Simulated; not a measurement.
# Hg: a listed cell, distorted in several ways, part 2 of 2

A set of self-consistent runs on Hg under further strains and shifts, swapped elements, distortions that keep the symmetry, other functionals, to map its energy surface near the listed cell.

DFT PBE, scalar-relativistic, plane waves, PAW.

## (8) A distortion that keeps the symmetry

The change: strain xx, yy, zz, yz, xz, xy = -2.9, -2.9, -5.9, +0.0, +0.0, +0.0 %.

File input.yaml:

```yaml
crystal:
  lattice:
    - [-2.009239209, 2.009239209, 1.6955463038]
    - [2.009239209, -2.009239209, 1.6955463038]
    - [2.009239209, 2.009239209, -1.6955463038]
  atoms:
    - { symbol: Hg, position: [0.0, 0.0, 0.0] }
basis:
  ecutwfc: 420
kpoints:
  mp_grid: { grid: [16, 16, 16] }
hamiltonian:
  xc: pbe
scf:
  occupations: { method: gaussian, width: 0.1 }
output:
  forces: true
  stress: true
  eigenvalues: true
```

Launch:

```
> dft run input.yaml --threads 1 --pin off --max-ram 1331MiB --backend cpu --events-out ev --progress --plain --runs-dir out
```

What it wrote, shortened:

```text
Warning: RAYON_NUM_THREADS=1 ignored (pool sized by the plan → 1); use --threads N
[...]
Pseudopotentials: kind: paw
Pseudopotential: Hg, paw, valence charge 20, recommended cutoff 420 eV (normal), Hg.paw
Functional definition: PBE
[...]
Crystal: 1 atoms, lattice volume = 27.380 Å³
Basis set: ecut = 420 eV, 537 PW (Γ), exchange–correlation on 48×48×48 points (8 copies of the dense FFT grid, shifted against one another)
Bands: 14, of which v1, the nominal top of the filled ones, is band 10 counted from 1 (9 counted from 0)
Symmetry: 16 space group operations
Space group: I4/mmm (ITA 139), of the structure as read, at distance tolerance 3.0e-5 Å
k-points: 349 of 4096
[...]
SCF iter   1: F=—  HF=-13813.444825 eV  |F-HF|=—  |Δ(HF+E_count)|=         —  Δρ=1.12e-3  dr2=2.92e-4  ethr=1.77e-3  ⟨swp⟩=5.2  Hψ=25038  notcnv=0
[...]
SCF iter   6: F=-13813.445237 eV  HF=-13813.445237 eV  |F-HF|=3.81e-9  |Δ(HF+E_count)|=   8.69e-8  Δρ=4.32e-6  dr2=5.86e-9  ethr=4.26e-10  ⟨swp⟩=2.1  Hψ=16824  notcnv=0
[...]
SCF converged after 6 iterations
Free energy (F): -13813.445237 eV
[...]
E sigma→0 (E₀):  -13813.444690 eV
Entropy (-TS):   -0.001094 eV (-1.094 meV/atom)
Fermi energy:    12.048259 eV
[...]
--- Forces (eV/Å), atoms counted from 1 ---
  atom   1  Hg     0.00000000    -0.00000000    -0.00000000
[...]
--- Stress (GPa, compression-positive) ---
        0.593151       0.000000       0.000000
        0.000000       0.593151       0.000000
        0.000000       0.000000       1.479392
  P = ⅓ Tr σ = 0.8886 GPa (8.886 kbar)
--- Band table (eV; the first three rows and the last of 349) ---
  k-point 0: bands = ["-102.3369", "-50.7746", "-50.7746", "-50.7736", "4.1789", "5.2125", "5.6199", "5.6199", "5.7714", "6.2268", "24.1528", "24.1528", "27.4881", "27.4881"]
[...]
```

It took 14 s on 1 thread of an x86-64 CPU, shared host; peak memory 0.41 GiB.

## (9) Another functional, on a distorted cell: PBEsol

What differs from the listed cell: strain xx, yy, zz, yz, xz, xy = +4.1, +4.1, +1.1, +0.0, +0.0, +0.0 %.

File input.yaml:

```yaml
crystal:
  lattice:
    - [-2.1537660109, 2.1537660109, 1.82139798]
    - [2.1537660109, -2.1537660109, 1.82139798]
    - [2.1537660109, 2.1537660109, -1.82139798]
  atoms:
    - { symbol: Hg, position: [0.0, 0.0, 0.0] }
basis:
  ecutwfc: 420
kpoints:
  mp_grid: { grid: [16, 16, 16] }
hamiltonian:
  xc: pbesol
scf:
  occupations: { method: gaussian, width: 0.1 }
output:
  forces: true
  stress: true
  eigenvalues: true
```

Launch:

```
> dft run input.yaml --threads 1 --pin off --max-ram 1331MiB --backend cpu --events-out ev --progress --plain --runs-dir out
```

What it wrote, shortened:

```text
Warning: RAYON_NUM_THREADS=1 ignored (pool sized by the plan → 1); use --threads N
[...]
Pseudopotentials: kind: paw
Pseudopotential: Hg, paw, valence charge 20, recommended cutoff 420 eV (normal), Hg.paw
Functional definition: PBEsol
[...]
Crystal: 1 atoms, lattice volume = 33.796 Å³
Basis set: ecut = 420 eV, 639 PW (Γ), exchange–correlation on 48×48×48 points (8 copies of the dense FFT grid, shifted against one another)
Bands: 14, of which v1, the nominal top of the filled ones, is band 10 counted from 1 (9 counted from 0)
Symmetry: 16 space group operations
Space group: I4/mmm (ITA 139), of the structure as read, at distance tolerance 3.2e-5 Å
k-points: 349 of 4096
[...]
SCF iter   1: F=—  HF=-13667.838657 eV  |F-HF|=—  |Δ(HF+E_count)|=         —  Δρ=1.88e-3  dr2=9.36e-4  ethr=1.77e-3  ⟨swp⟩=5.6  Hψ=25285  notcnv=0
[...]
SCF iter   6: F=-13667.838753 eV  HF=-13667.838753 eV  |F-HF|=3.11e-10  |Δ(HF+E_count)|=   5.16e-9  Δρ=1.91e-6  dr2=1.92e-9  ethr=2.45e-10  ⟨swp⟩=2.1  Hψ=16576  notcnv=0
[...]
SCF converged after 6 iterations
Free energy (F): -13667.838753 eV
[...]
E sigma→0 (E₀):  -13667.838524 eV
Entropy (-TS):   -0.000457 eV (-0.457 meV/atom)
Fermi energy:    8.622139 eV
[...]
--- Forces (eV/Å), atoms counted from 1 ---
  atom   1  Hg     0.00000000    -0.00000000     0.00000000
[...]
--- Stress (GPa, compression-positive) ---
       -2.935720      -0.000000       0.000000
       -0.000000      -2.935720       0.000000
        0.000000      -0.000000      -2.859384
  P = ⅓ Tr σ = -2.9103 GPa (-29.103 kbar)
--- Band table (eV; the first three rows and the last of 349) ---
  k-point 0: bands = ["-105.4225", "-53.8112", "-53.8112", "-53.8104", "2.0700", "2.3981", "2.6561", "2.6561", "2.7673", "3.0495", "19.4147", "19.4147", "21.9686", "22.7298"]
[...]
```

Wall time 17 s (1 thread of an x86-64 CPU, shared host); peak memory 0.43 GiB.

## (10) One element swapped, cell strained: Hg → Zn, first probe

What differs from the listed cell: Zn takes all sites of Hg, and lengths are scaled by 0.955 as a first guess of the size; strain xx, yy, zz, yz, xz, xy = -3.2, -3.2, -3.2, +0.0, +0.0, +0.0 %.

File input.yaml:

```yaml
crystal:
  lattice:
    - [-1.9124179362, 1.9124179362, 1.6653035954]
    - [1.9124179362, -1.9124179362, 1.6653035954]
    - [1.9124179362, 1.9124179362, -1.6653035954]
  atoms:
    - { symbol: Zn, position: [0.0, 0.0, 0.0] }
basis:
  ecutwfc: 420
kpoints:
  mp_grid: { grid: [8, 8, 8] }
hamiltonian:
  xc: pbe
scf:
  occupations: { method: gaussian, width: 0.1 }
output:
  forces: true
  stress: true
  eigenvalues: true
```

Launch:

```
> dft run input.yaml --threads 1 --pin off --max-ram 1331MiB --backend cpu --events-out ev --progress --plain --runs-dir out
```

What it wrote, shortened:

```text
[...]
SCF converged after 7 iterations
Free energy (F): -3318.586739 eV
[...]
E sigma→0 (E₀):  -3318.585493 eV
Entropy (-TS):   -0.002492 eV (-2.492 meV/atom)
Fermi energy:    5.341122 eV
[...]
--- Forces (eV/Å), atoms counted from 1 ---
  atom   1  Zn     0.00000000     0.00000000     0.00000000
[...]
--- Stress (GPa, compression-positive) ---
       -7.145683       0.000000      -0.000000
        0.000000      -7.145683       0.000000
        0.000000       0.000000      -7.145978
  P = ⅓ Tr σ = -7.1458 GPa (-71.458 kbar)
--- Band table (eV; the first three rows and the last of 59) ---
  k-point 0: bands = ["-1.8310", "-1.4778", "-1.3650", "-1.3650", "-1.2745", "-1.1749", "17.4506", "17.4506", "19.1896", "20.4763"]
[...]
```

Wall time 3.3 s (1 thread of an x86-64 CPU, shared host); peak memory 0.3 GiB.

## (11) One element swapped, cell strained: Hg → Zn

Changes to input.yaml since step 10:

```diff
@@ -10,3 +10,3 @@
 kpoints:
-  mp_grid: { grid: [8, 8, 8] }
+  mp_grid: { grid: [16, 16, 16] }
 hamiltonian:
```

Launch:

```
> dft run input.yaml --threads 1 --pin off --max-ram 1331MiB --backend cpu --events-out ev --progress --plain --runs-dir out
```

What it wrote, shortened:

```text
Warning: RAYON_NUM_THREADS=1 ignored (pool sized by the plan → 1); use --threads N
[...]
Pseudopotentials: kind: paw
Pseudopotential: Zn, paw, valence charge 12, recommended cutoff 420 eV (normal), Zn.paw
Functional definition: PBE
[...]
Crystal: 1 atoms, lattice volume = 24.362 Å³
Basis set: ecut = 420 eV, 473 PW (Γ), exchange–correlation on 48×48×48 points (8 copies of the dense FFT grid, shifted against one another)
Bands: 10, of which v1, the nominal top of the filled ones, is band 6 counted from 1 (5 counted from 0)
Symmetry: 16 space group operations
Space group: I4/mmm (ITA 139), of the structure as read, at distance tolerance 2.9e-5 Å
k-points: 349 of 4096
[...]
SCF iter   1: F=—  HF=-3318.583100 eV  |F-HF|=—  |Δ(HF+E_count)|=         —  Δρ=2.20e-3  dr2=8.89e-4  ethr=1.77e-3  ⟨swp⟩=5.2  Hψ=22199  notcnv=0
[...]
SCF iter   7: F=-3318.582801 eV  HF=-3318.582801 eV  |F-HF|=2.56e-9  |Δ(HF+E_count)|=   5.41e-8  Δρ=3.71e-6  dr2=1.90e-9  ethr=8.33e-10  ⟨swp⟩=4.2  Hψ=11517  notcnv=0
[...]
SCF converged after 7 iterations
Free energy (F): -3318.582801 eV
[...]
E sigma→0 (E₀):  -3318.581742 eV
Entropy (-TS):   -0.002119 eV (-2.119 meV/atom)
Fermi energy:    5.286916 eV
[...]
--- Forces (eV/Å), atoms counted from 1 ---
  atom   1  Zn    -0.00000000     0.00000000     0.00000000
[...]
--- Stress (GPa, compression-positive) ---
       -7.053268      -0.000000      -0.000000
       -0.000000      -7.053268      -0.000000
        0.000000       0.000000      -7.769057
  P = ⅓ Tr σ = -7.2919 GPa (-72.919 kbar)
--- Band table (eV; the first three rows and the last of 349) ---
  k-point 0: bands = ["-1.8335", "-1.4827", "-1.3736", "-1.3736", "-1.2845", "-1.1797", "17.4498", "17.4498", "19.1830", "20.4747"]
[...]
```

Run time: 12 s. Hardware: 1 thread of an x86-64 CPU, shared host; peak memory 0.39 GiB.

## (12) Summary of results

What follows sums up all 2 parts.

| step | case | energy (meV/atom) | pressure (GPa) | largest force (eV/Å) | gap on the mesh (eV) |
| --- | --- | --- | --- | --- | --- |
| 2 | a distortion that keeps the symmetry | +0.0 | -0.5 | 0.00 | 0.00 |
| 5 | a change within a subgroup | +0.1* | -0.4 | 0.00 | 0.00 |
| 7 | one element swapped, cell strained: Hg → Mg | n/a | -5.6 | 0.00 | 0.00 |
| 8 | a distortion that keeps the symmetry | -0.8 | 0.9 | 0.00 | 0.00 |
| 9 | another functional, on a distorted cell: PBEsol | n/a | -2.9 | 0.00 | 0.00 |
| 11 | one element swapped, cell strained: Hg → Zn | n/a | -7.3 | 0.00 | 0.00 |

Energies are counted from step 2, with the smearing taken to zero; a star marks another k mesh, which can shift energies by itself, so starred rows don't rank against the others. Other atoms or functionals have another zero of energy (n/a). A gap of 0.00 means none on the mesh at this level.

What this shows: The distorted cells of the listed formula and level show no gap on the mesh. The runs treat Hg without spin-orbit coupling.
